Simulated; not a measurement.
**The series with 79 electrons, Au to Np¹⁴⁺**

The task here is to estimate one member of a computed series from the others.

The numbers are computed with a radial shooting solver on a logarithmic mesh, Libxc functionals (scalar-relativistic Kohn-Sham, BLYP, spin-polarised, spherical densities, finite nucleus; open shells are filled with parallel spins first), except any that are marked as measured or tabulated.

### Starting point

```
electrons     : 79
ions          : Au, Hg⁺, Tl²⁺, Pb³⁺, Bi⁴⁺, Po⁵⁺, At⁶⁺, Rn⁷⁺, Fr⁸⁺, Ra⁹⁺, Ac¹⁰⁺, Th¹¹⁺, Pa¹²⁺, U¹³⁺, Np¹⁴⁺
configuration : [Xe] 4f14 5d10 6s1
```

Outer shells as boxes (Hund's rule):

[Xe] 4f14 5d10 6s1
```
[Xe] core
4f [↑↓][↑↓][↑↓][↑↓][↑↓][↑↓][↑↓]
5d [↑↓][↑↓][↑↓][↑↓][↑↓]
6s [↑ ]
```

The first run:

Input:

```text
Z 79
configuration [Xe] 4f14 5d10 6s1
relativity scalar-relativistic
functional b88,lyp
spin polarised
nucleus finite rms 5.4371 fm
c 137.035999084
```

Steps of the session up to this table: Au; Hg⁺; Tl²⁺; Pb³⁺; Bi⁴⁺; Po⁵⁺; At⁶⁺; Rn⁷⁺; Fr⁸⁺; Ra⁹⁺; Ac¹⁰⁺; Th¹¹⁺; Pa¹²⁺; U¹³⁺; Np¹⁴⁺.

One of the session's tables, all rows but one given; the rest of the session is left out.

```
  ion  E (hartree)  ε(5p down) (eV)  ε(5d up) (eV)  ε(5d down) (eV)  ε(6s up) (eV)
   Au  -19008.6340          -59.654         -6.854           -6.616         -6.002
  Hg⁺  -19618.6142          -75.455        -18.813          -18.538        -15.048
 Tl²⁺  -20240.7904          -93.792        -33.117          -32.811        -25.785
 Pb³⁺  -20875.2028          -114.22        -49.382          -49.049        -37.967
 Bi⁴⁺  -21521.9821          -136.50        -67.393          -67.036        -51.458
 Po⁵⁺  -22181.1884          -160.48        -87.012          -86.633        -66.175
 At⁶⁺  -22853.1270          -186.05        -108.15          -107.74        -82.064
 Rn⁷⁺  -23537.3744          -213.14        -130.73          -130.30        -99.082
 Fr⁸⁺  -24234.8277          -241.71        -154.70          -154.26        -117.20
 Ra⁹⁺  -24945.2320          -271.72        -180.03          -179.57        -136.41
Ac¹⁰⁺  -25669.0526          -303.13        -206.69          -206.21        -156.69
Th¹¹⁺            ?                ?              ?                ?              ?
Pa¹²⁺  -27156.4632          -370.09        -263.89          -263.37        -200.41
 U¹³⁺  -27919.9764          -405.61        -294.39          -293.86        -223.84
Np¹⁴⁺  -28698.5423          -442.46        -326.15          -325.60        -248.33
```

Q: Estimate the row for Th¹¹⁺ from the others.

The run gave: E (hartree): -26405.6430; ε(5p down) (eV): -335.93; ε(5d up) (eV): -234.65; ε(5d down) (eV): -234.15; ε(6s up) (eV): -178.02. In the column «E (hartree)» it lies between Pa¹²⁺ (-27156.4632) and Ac¹⁰⁺ (-25669.0526).

Between Au and Np¹⁴⁺, 6s up binds 41.4 times more strongly and its mean radius falls by a factor 2.30. The order of these tabulated levels, which need not hold every outer shell, does not change along the series. The configuration is held, so it need not be the ground state of every ion.

Run times: 15 timed runs behind this took 0.32 to 0.33 s of wall time each (median 0.32 s), on one thread (processor not recorded).
